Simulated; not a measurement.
# Ti: vibrations against volume

The task, for Ti: derive Grüneisen parameters.

This is Ti in the bcc structure; at room conditions it is hcp.

Computed with an electronic-structure code (DFT LDA, scalar-relativistic, plane waves, PAW, unless a step's input says otherwise).

2 further runs of the same task are left out: 2 set aside as unsound or not needed.

### Step 1. The starting structure

It takes space group Im-3m (No. 229, cubic). The conventional cell has a = 3.174 Å, b = 3.174 Å, c = 3.174 Å, α = 90.00°, β = 90.00°, γ = 90.00°. Ti (site symmetry m-3m) has 8 Ti at 2.75 Å as nearest neighbours.

Coordinates:

```xyz
1
Lattice="-1.5870 1.5870 1.5870 1.5870 -1.5870 1.5870 1.5870 1.5870 -1.5870" Properties=species:S:1:pos:R:3 pbc="T T T"
Ti    0.0000    0.0000    0.0000
```

It is the result of an earlier relaxation at this level (volume 15.99 Å³/atom; gap on the mesh: none (metal)).

### Step 2. Phonons at rest

File input.yaml:

```yaml
crystal:
  lattice:
    - [-1.5870104124, 1.5870104124, 1.5870104124]
    - [1.5870104124, -1.5870104124, 1.5870104124]
    - [1.5870104124, 1.5870104124, -1.5870104124]
  atoms:
    - { symbol: Ti, position: [0.0, 0.0, 0.0] }
basis:
  ecutwfc: 420
kpoints:
  mp_grid: { grid: [20, 20, 20] }
hamiltonian:
  xc: lda
scf:
  occupations: { method: fermi_dirac, width: 0.15 }
output:
  eigenvalues: true
phonons:
  method: dfpt
  eigenvectors: true
  qmesh: [2, 2, 2]
  temperatures: { t_max: 1000, t_step: 100 }
  qpath:
    path:
      - [[0.0, 0.0, 0.0], [0.5, -0.5, 0.5], [0.0, 0.0, 0.5], [0.0, 0.0, 0.0], [0.25, 0.25, 0.25], [0.5, -0.5, 0.5]]
      - [[0.25, 0.25, 0.25], [0.0, 0.0, 0.5]]
    npoints: 8
```

The run is started by

```bash
> dft run input.yaml --threads 1 --pin off --max-ram 3072MiB --backend cpu --events-out ev --progress --plain --runs-dir out
```

Output, shortened:

```text
Warning: RAYON_NUM_THREADS=1 ignored (pool sized by the plan → 1); use --threads N
[...]
Pseudopotentials: kind: paw
Pseudopotential: Ti, paw, valence charge 12, recommended cutoff 420 eV (normal), Ti.paw
Functional definition: SPW92
[...]
Crystal: 1 atoms, lattice volume = 15.988 Å³
Basis set: ecut = 420 eV, 321 PW (Γ), exchange–correlation on 40×40×40 points (8 copies of the dense FFT grid, shifted against one another)
Bands: 10, of which v1, the nominal top of the filled ones, is band 6 counted from 1 (5 counted from 0)
Symmetry: 48 space group operations
k-points: 256 of 8000
[...]
SCF iter   1: F=—  HF=-2450.288472 eV  |F-HF|=—  |Δ(HF+E_count)|=         —  Δρ=5.55e-3  dr2=2.47e-3  ethr=1.77e-3  ⟨swp⟩=4.6  Hψ=13548  notcnv=0
[...]
SCF iter   7: F=-2450.288062 eV  HF=-2450.288062 eV  |F-HF|=9.09e-13  |Δ(HF+E_count)|=  9.55e-12  Δρ=5.68e-8  dr2=1.96e-13  ethr=1.00e-12  ⟨swp⟩=4.7  Hψ=8952  notcnv=0
[...]
NSCF: frozen V_eff on 256 k-points
NSCF: frozen V_eff on 641 k-points
[...]
NSCF: frozen V_eff on 4224 k-points
DFPT response loops at q = (0, 0, -0.5) (fractional): mixed as the last ones told, above
NSCF: frozen V_eff on 1282 k-points
DFPT response loops at q = (-0.5, -0.5, -0.5) (fractional): mixed as the last ones told, above
SCF converged after 7 iterations
Free energy (F): -2450.288062 eV
[...]
E sigma→0 (E₀):  -2450.212321 eV
Entropy (-TS):   -0.151482 eV (-151.482 meV/atom)
Fermi energy:    14.139368 eV
[...]
--- Band table (eV; the first three rows and the last of 256) ---
  k-point 0: bands = ["-41.6151", "-17.6652", "-17.6652", "-17.6652", "8.1287", "15.1668", "15.1668", "15.1668", "17.1365", "17.1365"]
[...]
--- Phonons (Γ-DFPT): 1 representative perturbation + reference (Σ response iterations 3) ---
  ASR residual: 6.818e-4 → 0.000e0 eV/Å²; symmetrization residual: 1.505e-12 eV/Å²
  ASR residual per site (eV/Å²): 6.82e-4
  Γ frequencies (cm⁻¹): 0.00 0.00 0.00
--- Phonons (arbitrary-q DFPT): 3 irreducible q on the 2×2×2 mesh ---
  q = [0.0000, 0.0000, 0.0000] (star 1, of the zone-centre solve; hermiticity 6.66e-10, symmetrization 1.87e-9): -0.00 -0.00 -0.00
  q = [0.0000, 0.0000, -0.5000] (star 6, 2 solved perturbations in 3278 linear systems a pass and spin channel, the states on 2112 of 8000 k-point pairs; hermiticity 5.05e-9, symmetrization 3.73e-9): -123.96 163.16 169.25
  q = [-0.5000, -0.5000, -0.5000] (star 1, 1 solved perturbation on 641 of 8000 k-point pairs; hermiticity 7.29e-9, symmetrization 3.65e-9): 231.56 231.56 231.56
  sum rule: each row above includes the acoustic sum rule's correction from the zone centre's row sums; it moved no ω² by more than (1.97 cm⁻¹)²
  mesh force constants: q→R imaginary residual 0.00e0; ASR residual 6.818e-4 → 0.000e0 eV/Å²; symmetrization residual 1.110e-15 eV/Å²
  interpolated dispersion: 50 rows × 3 modes
  density of states and harmonic sums: on the 28×28×28 q-mesh, interpolated from the force constants of a 2×2×2 supercell (no non-analytic term)
  largest difference from the sums on the solved wave vectors: F 1.02e-1 eV, S 1.40e-4 and C_V 4.21e-5 eV/K
[...]
```

It took 28 s on 1 thread of AMD EPYC 9R45 (Zen 5), shared host; peak memory 1.2 GiB.

Frequencies at the path's corners, from the force constants of the 2×2×2 mesh (cm⁻¹):

```
point   frequencies
    H   232 232 232
    N  124i 163 169
    P      81 81 81
```

Phonon density of states in bins of 20 cm⁻¹:

| bin centre (cm⁻¹) | share of modes (%) |
| --- | --- |
| -120 | 1.5 |
| -100 | 4.5 |
| -80 | 7.2 |
| -60 | 6.0 |
| -40 | 2.4 |
| -20 | 1.0 |
| 0 | 0.7 |
| 20 | 0.9 |
| 40 | 1.5 |
| 60 | 2.5 |
| 80 | 3.9 |
| 100 | 5.6 |
| 120 | 7.7 |
| 140 | 11.3 |
| 160 | 20.4 |
| 180 | 12.3 |
| 200 | 7.1 |
| 220 | 3.5 |
| 240 | 0.0 |

With imaginary modes the harmonic sums leave part of the spectrum out, so they are not quoted.

### Step 3. The cell at 0.98 of its volume

File input.yaml:

```yaml
crystal:
  lattice:
    - [-1.5763590148, 1.5763590148, 1.5763590148]
    - [1.5763590148, -1.5763590148, 1.5763590148]
    - [1.5763590148, 1.5763590148, -1.5763590148]
  atoms:
    - { symbol: Ti, position: [0.0, 0.0, 0.0] }
basis:
  ecutwfc: 420
kpoints:
  mp_grid: { grid: [20, 20, 20] }
hamiltonian:
  xc: lda
scf:
  occupations: { method: fermi_dirac, width: 0.15 }
output:
  forces: true
  stress: true
  eigenvalues: true
```

The run is started by

```bash
> dft run input.yaml --threads 1 --pin off --max-ram 3072MiB --backend cpu --events-out ev --progress --plain --runs-dir out
```

Output, shortened:

```text
Warning: RAYON_NUM_THREADS=1 ignored (pool sized by the plan → 1); use --threads N
[...]
[... 3 set-up lines as earlier in the session ...]
[...]
Crystal: 1 atoms, lattice volume = 15.668 Å³
Basis set: ecut = 420 eV, 321 PW (Γ)
Bands: 10, of which v1, the nominal top of the filled ones, is band 6 counted from 1 (5 counted from 0)
[... 1 set-up line as earlier in the session ...]
Space group: Im-3m (ITA 229), of the structure as read, at distance tolerance 2.5e-5 Å
k-points: 256 of 8000
[...]
SCF iter   1: F=—  HF=-2450.286041 eV  |F-HF|=—  |Δ(HF+E_count)|=         —  Δρ=5.52e-3  dr2=2.31e-3  ethr=1.77e-3  ⟨swp⟩=4.6  Hψ=13545  notcnv=0
[...]
SCF iter   6: F=-2450.285653 eV  HF=-2450.285653 eV  |F-HF|=7.46e-11  |Δ(HF+E_count)|=   7.95e-9  Δρ=1.09e-6  dr2=1.35e-10  ethr=2.64e-10  ⟨swp⟩=2.0  Hψ=7990  notcnv=0
[...]
SCF converged after 6 iterations
Free energy (F): -2450.285653 eV
[...]
E sigma→0 (E₀):  -2450.211900 eV
Entropy (-TS):   -0.147504 eV (-147.504 meV/atom)
Fermi energy:    14.477259 eV
[...]
--- Forces (eV/Å), atoms counted from 1 ---
  atom   1  Ti    -0.00000000    -0.00000000    -0.00000000
[...]
--- Stress (GPa, compression-positive) ---
        2.444467       0.000000       0.000000
       -0.000000       2.444467       0.000000
        0.000000       0.000000       2.444467
  P = ⅓ Tr σ = 2.4445 GPa (24.445 kbar)
--- Band table (eV; the first three rows and the last of 256) ---
  k-point 0: bands = ["-41.2418", "-17.2597", "-17.2597", "-17.2597", "8.4373", "15.5215", "15.5215", "15.5215", "17.5399", "17.5399"]
[...]
```

Run time: 0.91 s. Hardware: 1 thread of AMD EPYC 9R45 (Zen 5), shared host; peak memory 0.39 GiB.

### Step 4. Changed: xc r2scan, scf.algorithm direct_min, n_extra_bands 1, ecutwfc left out

Changes to input.yaml since step 3:

```diff
@@ -7,4 +7,2 @@
     - { symbol: Ti, position: [0.0, 0.0, 0.0] }
-basis:
-  ecutwfc: 420
 kpoints:
@@ -12,8 +10,10 @@
 hamiltonian:
-  xc: lda
+  xc: r2scan
 scf:
   occupations: { method: fermi_dirac, width: 0.15 }
+  algorithm: direct_min
+  n_extra_bands: 1
 output:
   forces: true
+  eigenvalues: true
   stress: true
-  eigenvalues: true
```

The run is started by

```bash
> dft run input.yaml --threads 1 --pin off --max-ram 3072MiB --backend cpu --events-out ev --progress --plain --runs-dir out
```

Output, shortened:

```text
Warning: RAYON_NUM_THREADS=1 ignored (pool sized by the plan → 1); use --threads N
scf.n_extra_bands = 1 over 6 filled bands (N_el = 12.0): the run solves 7 bands
[...]
[... 1 set-up line as earlier in the session ...]
Pseudopotential: Ti, paw, valence charge 12, recommended cutoff 500 eV (meta_gga), Ti.paw
Functional definition: r2SCAN
[...]
Crystal: 1 atoms, lattice volume = 15.668 Å³
Basis set: ecut = 500 eV, 381 PW (Γ), exchange–correlation on 80×80×80 points (64 copies of the dense FFT grid, shifted against one another)
Bands: 7, of which v1, the nominal top of the filled ones, is band 6 counted from 1 (5 counted from 0)
[... 2 set-up lines as earlier in the session ...]
k-points: 256 of 8000
[...]
SCF iter   1: F=—  HF=-2504.215849 eV  |F-HF|=—  |Δ(HF+E_count)|=         —  Δρ=1.30e-2  dr2=2.06e-2  dr2_τ=1.07e-2  ethr=1.77e-3  ⟨swp⟩=5.0  Hψ=7673  notcnv=0
[...]
SCF iter   7: F=-2504.252069 eV  HF=-2504.252069 eV  |F-HF|=1.46e-9  |Δ(HF+E_count)|=   3.66e-8  Δρ=4.11e-6  dr2=1.45e-9  dr2_τ=2.82e-10  ethr=4.97e-10  ⟨swp⟩=3.2  Hψ=4516  notcnv=0
[...]
SCF converged after 7 iterations
Stability not checked: this state was not tested for a lower state beside it, because a direct minimisation reached the state, and no test of it is asked (direct_minimisation; see scf.lower_state_search)
Free energy (F): -2504.252069 eV
[...]
E sigma→0 (E₀):  -2504.181173 eV
Entropy (-TS):   -0.141792 eV (-141.792 meV/atom)
Fermi energy:    14.818101 eV
[...]
--- Forces (eV/Å), atoms counted from 1 ---
  atom   1  Ti     0.00000000    -0.00000000     0.00000000
[...]
--- Stress (GPa, compression-positive) ---
       12.952099       0.000000      -0.000000
       -0.000000      12.952099      -0.000000
       -0.000000       0.000000      12.952099
  P = ⅓ Tr σ = 12.9521 GPa (129.521 kbar)
--- Band table (eV; the first three rows and the last of 256) ---
  k-point 0: bands = ["-43.8874", "-18.5431", "-18.5431", "-18.5431", "8.2664", "16.0565", "16.0565"]
[...]
```

It took 6 s on 1 thread of AMD EPYC 9R45 (Zen 5), shared host; peak memory 0.46 GiB.

| run | ending | energy change | pressure (GPa) | gap (eV) | force (eV/Å) | cycles | time |
| --- | --- | --- | --- | --- | --- | --- | --- |
| step 3 | converged | - | 2.4 | 0.00 | 0.00 | 6 | 0.91 s |
| variant | converged | not comparable | 13.0 | 0.00 | 0.00 | 7 | 6 s |

A change of functional puts the total energy on another scale; the pressure goes from 2.4 to 13.0 GPa. The cutoff changed too.

### Step 5. Phonons at 0.98 V

Changes to input.yaml since step 3:

```diff
@@ -16,4 +16,12 @@
 output:
-  forces: true
-  stress: true
   eigenvalues: true
+phonons:
+  method: dfpt
+  eigenvectors: true
+  qmesh: [2, 2, 2]
+  temperatures: { t_max: 1000, t_step: 100 }
+  qpath:
+    path:
+      - [[0.0, 0.0, 0.0], [0.5, -0.5, 0.5], [0.0, 0.0, 0.5], [0.0, 0.0, 0.0], [0.25, 0.25, 0.25], [0.5, -0.5, 0.5]]
+      - [[0.25, 0.25, 0.25], [0.0, 0.0, 0.5]]
+    npoints: 8
```

The run is started by

```bash
> dft run input.yaml --threads 1 --pin off --max-ram 3072MiB --backend cpu --events-out ev --progress --plain --runs-dir out
```

Output:

```text
Warning: RAYON_NUM_THREADS=1 ignored (pool sized by the plan → 1); use --threads N
Engine: dft, x86_64-unknown-linux-gnu
[... 3 set-up lines as earlier in the session ...]
  exchange = slater_x
  correlation = pw_c
Crystal: 1 atoms, lattice volume = 15.668 Å³
Basis set: ecut = 420 eV, 321 PW (Γ), exchange–correlation on 40×40×40 points (8 copies of the dense FFT grid, shifted against one another)
Bands: 10, of which v1, the nominal top of the filled ones, is band 6 counted from 1 (5 counted from 0)
[... 1 set-up line as earlier in the session ...]
k-points: 256 of 8000
Non-local potential: Ti, projectors of the file, l = 0: 3, l = 1: 2, l = 2: 3, l = 3: 1
PAW form: soft (Blöchl's): semilocal exchange-correlation on the pseudo side does not see the compensation charge
PAW frozen core: Ti, regenerated for the run's functional, and the local potential with it (the file was generated under x = pbe(κ = 0.804, μ = 0.2195149727645171), c = pbe(β = 0.06672455060314922))
PAW one-centre angular grid: Ti, 590 points (default); XC on 64 Gauss nodes
Initial density: superposition of atomic densities (neutral atoms: chi_scale 0, normalization atom), corrected by the library's trained network
Initial wavefunctions: pseudopotential atomic-orbital guess
Functional: x = slater, c = lda
SCF iter   1: F=—  HF=-2450.286041 eV  |F-HF|=—  |Δ(HF+E_count)|=         —  Δρ=5.52e-3  dr2=2.31e-3  ethr=1.77e-3  ⟨swp⟩=4.6  Hψ=13545  notcnv=0
preconditioner: auto → none  [metal: Δε(μ)=0.008 eV  Ē_g=4.550 eV  σ=0.150 eV  W_gap=0.01  n_scr=0 (ndim 8)  ℏωp=18.8 eV  f_vac=0.000  D(μ)=2.01/eV (n_scr^D=18)]
SCF iter   2: F=—  HF=-2450.285666 eV  |F-HF|=—  |Δ(HF+E_count)|=   3.75e-4  Δρ=2.64e-3  dr2=4.98e-4  ethr=1.93e-5  ⟨swp⟩=1.0  Hψ=4608  notcnv=0
SCF iter   3: F=—  HF=-2450.285654 eV  |F-HF|=—  |Δ(HF+E_count)|=   1.12e-5  Δρ=2.38e-4  dr2=7.56e-6  ethr=4.15e-6  ⟨swp⟩=1.0  Hψ=2560  notcnv=0
SCF iter   4: F=—  HF=-2450.285651 eV  |F-HF|=—  |Δ(HF+E_count)|=   3.59e-6  Δρ=7.29e-5  dr2=4.99e-7  ethr=6.30e-8  ⟨swp⟩=2.2  Hψ=4020  notcnv=0
SCF iter   5: F=—  HF=-2450.285653 eV  |F-HF|=—  |Δ(HF+E_count)|=   2.17e-6  Δρ=1.62e-5  dr2=3.17e-8  ethr=4.16e-9  ⟨swp⟩=1.9  Hψ=2948  notcnv=0
SCF iter   6: F=—  HF=-2450.285653 eV  |F-HF|=—  |Δ(HF+E_count)|=   7.98e-9  Δρ=1.13e-6  dr2=1.45e-10  ethr=2.64e-10  ⟨swp⟩=2.1  Hψ=3273  notcnv=0
SCF iter   7: F=-2450.285653 eV  HF=-2450.285653 eV  |F-HF|=0.00e0  |Δ(HF+E_count)|=  9.55e-12  Δρ=6.79e-8  dr2=2.16e-13  ethr=1.00e-12  ⟨swp⟩=4.9  Hψ=9168  notcnv=0
SCF 1 converged in 7 iterations: F = -2450.285653 eV  dr2 = 2.16e-13
NSCF: frozen V_eff on 256 k-points
NSCF: frozen V_eff on 641 k-points
DFPT response loops at q = (0, 0, 0) (fractional): preconditioner auto → Kerker (q_TF=auto, 2.610 Å⁻¹) (partly filled bands, converged f_vac=0.000); β = 1.00, the filter's whole step (`scf.mixing.beta` (0.50) is not read by the response loops under this deck's `scf.mixing.preconditioner`; to damp them name `kerker` or `kerker_dos`, under which they read `scf.mixing.beta`, and type it under 1.00, their step now; both keys bind the ground state too); Broyden in place of MSR1
NSCF: frozen V_eff on 4224 k-points
DFPT response loops at q = (0, 0, -0.5) (fractional): mixed as the last ones told, above
NSCF: frozen V_eff on 1282 k-points
DFPT response loops at q = (-0.5, -0.5, -0.5) (fractional): mixed as the last ones told, above
SCF converged after 7 iterations
Free energy (F): -2450.285653 eV
Harris-Foulkes:  -2450.285653 eV  (|F-HF|=0.00e0)
Internal energy: -2450.138148 eV  (E = F + TS)
E sigma→0 (E₀):  -2450.211901 eV
Entropy (-TS):   -0.147505 eV (-147.505 meV/atom)
Fermi energy:    14.477252 eV
--- Per-component energies (eV) ---
  E_band       = -136.042565
  E_kinetic    = 275.321208
  E_local      = -760.719360  (includes V_loc(G=0)·N_el)
  E_nonlocal   = 12.786850
  E_hartree    = 315.964332
  E_xc         = -97.373073
  E_vxc        = -122.576943  (∫ρ·V_xc dr)
  E_paw        = -999.678595  (= ΣΔE_a)
  E_vpaw       = -172.783086  (= ΣTr[D̂ρ^β])
  E_aug_tail   = 0.000095  (compensation charges beyond the density's cutoff)
  E_ewald      = -1196.765556
  E_core_change = 0.325950  (= ΣΔE_core)
  E_smearing   = -0.147505  (= −TS)
  E_closure    = 0.000000  (closes the sum)
  Σ components = -2450.285653   (vs F -2450.285653, Δ=0.00e0)
--- Band table (eV; the first three rows and the last of 256) ---
  k-point 0: bands = ["-41.2418", "-17.2597", "-17.2597", "-17.2597", "8.4373", "15.5215", "15.5215", "15.5215", "17.5399", "17.5399"]
  k-point 1: bands = ["-41.2367", "-17.2846", "-17.2671", "-17.2599", "8.5321", "15.4755", "15.5101", "15.5938", "17.4834", "17.5424"]
  k-point 2: bands = ["-41.2221", "-17.3565", "-17.2887", "-17.2605", "8.8102", "15.3448", "15.4622", "15.8075", "17.3476", "17.5515"]
  k-point 255: bands = ["-40.8889", "-17.9110", "-17.9110", "-17.9110", "12.0019", "12.0019", "18.9339", "18.9339", "18.9339", "23.7426"]
--- Phonons (Γ-DFPT): 1 representative perturbation + reference (Σ response iterations 3) ---
  ASR residual: 6.191e-4 → 0.000e0 eV/Å²; symmetrization residual: 1.061e-12 eV/Å²
  ASR residual per site (eV/Å²): 6.19e-4
  Γ frequencies (cm⁻¹): 0.00 0.00 0.00
--- Phonons (arbitrary-q DFPT): 3 irreducible q on the 2×2×2 mesh ---
  q = [0.0000, 0.0000, 0.0000] (star 1, of the zone-centre solve; hermiticity 1.44e-9, symmetrization 1.71e-9): -0.00 -0.00 -0.00
  q = [0.0000, 0.0000, -0.5000] (star 6, 2 solved perturbations in 3278 linear systems a pass and spin channel, the states on 2112 of 8000 k-point pairs; hermiticity 5.64e-9, symmetrization 4.04e-9): -123.47 161.74 178.28
  q = [-0.5000, -0.5000, -0.5000] (star 1, 1 solved perturbation on 641 of 8000 k-point pairs; hermiticity 7.33e-9, symmetrization 3.67e-9): 238.34 238.34 238.34
  sum rule: each row above includes the acoustic sum rule's correction from the zone centre's row sums; it moved no ω² by more than (1.88 cm⁻¹)²
  mesh force constants: q→R imaginary residual 0.00e0; ASR residual 6.191e-4 → 0.000e0 eV/Å²; symmetrization residual 2.442e-15 eV/Å²
  interpolated dispersion: 50 rows × 3 modes
  density of states and harmonic sums: on the 28×28×28 q-mesh, interpolated from the force constants of a 2×2×2 supercell (no non-analytic term)
  largest difference from the sums on the solved wave vectors: F 1.05e-1 eV, S 1.44e-4 and C_V 4.34e-5 eV/K
  zero-point energy: 0.021701 eV/cell   skipped modes (ω ≤ 0): 408, of them read as no rigid motion or as one in doubt: 405 (6.675e-1 modes/cell left out, lowest -123.47 cm⁻¹)   left out of the sums: 2.23e-1 of the cell's modes: C_V's classical limit lies that fraction below 3 k_B per atom; for a crystal, a wire or a layer, F and S can be off by more, and a phonons.interpolated_qmesh denser along its periods is the remedy for the sampling
```

Wall time 27 s (1 thread of AMD EPYC 9R45 (Zen 5), shared host); peak memory 1.2 GiB.

From phbands.tsv, interpolated from the 2×2×2 mesh, the frequencies at the labelled points (cm⁻¹; i: imaginary):

```
point   frequencies
    H   238 238 238
    N  124i 162 178
    P      84 84 84
```

Phonon density of states in bins of 20 cm⁻¹:

bin centre (cm⁻¹), share of modes (%) and a bar:
```
     -120        1.4 #
     -100        4.3 ######
      -80        6.8 ###########
      -60        5.8 #########
      -40        2.6 ###
      -20        1.1 #
        0        0.8 
       20        0.9 
       40        1.5 #
       60        2.5 ###
       80        3.8 ######
      100        5.4 ########
      120        7.3 ############
      140       10.3 #################
      160       17.3 ##############################
      180       15.0 ##########################
      200        8.0 #############
      220        4.5 #######
      240        0.7
```

With imaginary modes the harmonic sums leave part of the spectrum out, so they are not quoted.

### Step 6. The cell at 1.02 of its volume

File input.yaml:

```yaml
crystal:
  lattice:
    - [-1.5975207214, 1.5975207214, 1.5975207214]
    - [1.5975207214, -1.5975207214, 1.5975207214]
    - [1.5975207214, 1.5975207214, -1.5975207214]
  atoms:
    - { symbol: Ti, position: [0.0, 0.0, 0.0] }
basis:
  ecutwfc: 420
kpoints:
  mp_grid: { grid: [20, 20, 20] }
hamiltonian:
  xc: lda
scf:
  occupations: { method: fermi_dirac, width: 0.15 }
output:
  forces: true
  stress: true
  eigenvalues: true
```

The run is started by

```bash
> dft run input.yaml --threads 1 --pin off --max-ram 3072MiB --backend cpu --events-out ev --progress --plain --runs-dir out
```

Output, shortened:

```text
Warning: RAYON_NUM_THREADS=1 ignored (pool sized by the plan → 1); use --threads N
[...]
[... 3 set-up lines as earlier in the session ...]
[...]
Crystal: 1 atoms, lattice volume = 16.308 Å³
Basis set: ecut = 420 eV, 321 PW (Γ)
Bands: 10, of which v1, the nominal top of the filled ones, is band 6 counted from 1 (5 counted from 0)
[... 2 set-up lines as earlier in the session ...]
k-points: 256 of 8000
[...]
SCF iter   1: F=—  HF=-2450.286234 eV  |F-HF|=—  |Δ(HF+E_count)|=         —  Δρ=5.57e-3  dr2=2.64e-3  ethr=1.77e-3  ⟨swp⟩=4.6  Hψ=13616  notcnv=0
[...]
SCF iter   6: F=-2450.285796 eV  HF=-2450.285796 eV  |F-HF|=2.27e-12  |Δ(HF+E_count)|=   1.04e-8  Δρ=4.76e-7  dr2=1.38e-11  ethr=2.68e-10  ⟨swp⟩=2.0  Hψ=8003  notcnv=0
[...]
SCF converged after 6 iterations
Free energy (F): -2450.285796 eV
[...]
E sigma→0 (E₀):  -2450.208108 eV
Entropy (-TS):   -0.155377 eV (-155.377 meV/atom)
Fermi energy:    13.814057 eV
[...]
--- Forces (eV/Å), atoms counted from 1 ---
  atom   1  Ti    -0.00000000     0.00000000    -0.00000000
[...]
--- Stress (GPa, compression-positive) ---
       -2.239301      -0.000000      -0.000000
        0.000000      -2.239301      -0.000000
        0.000000      -0.000000      -2.239301
  P = ⅓ Tr σ = -2.2393 GPa (-22.393 kbar)
--- Band table (eV; the first three rows and the last of 256) ---
  k-point 0: bands = ["-41.9763", "-18.0561", "-18.0561", "-18.0561", "7.8341", "14.8246", "14.8246", "14.8246", "16.7473", "16.7473"]
[...]
```

Wall time 0.94 s (1 thread of AMD EPYC 9R45 (Zen 5), shared host); peak memory 0.39 GiB.

(Part 1 of 2 ends here.)
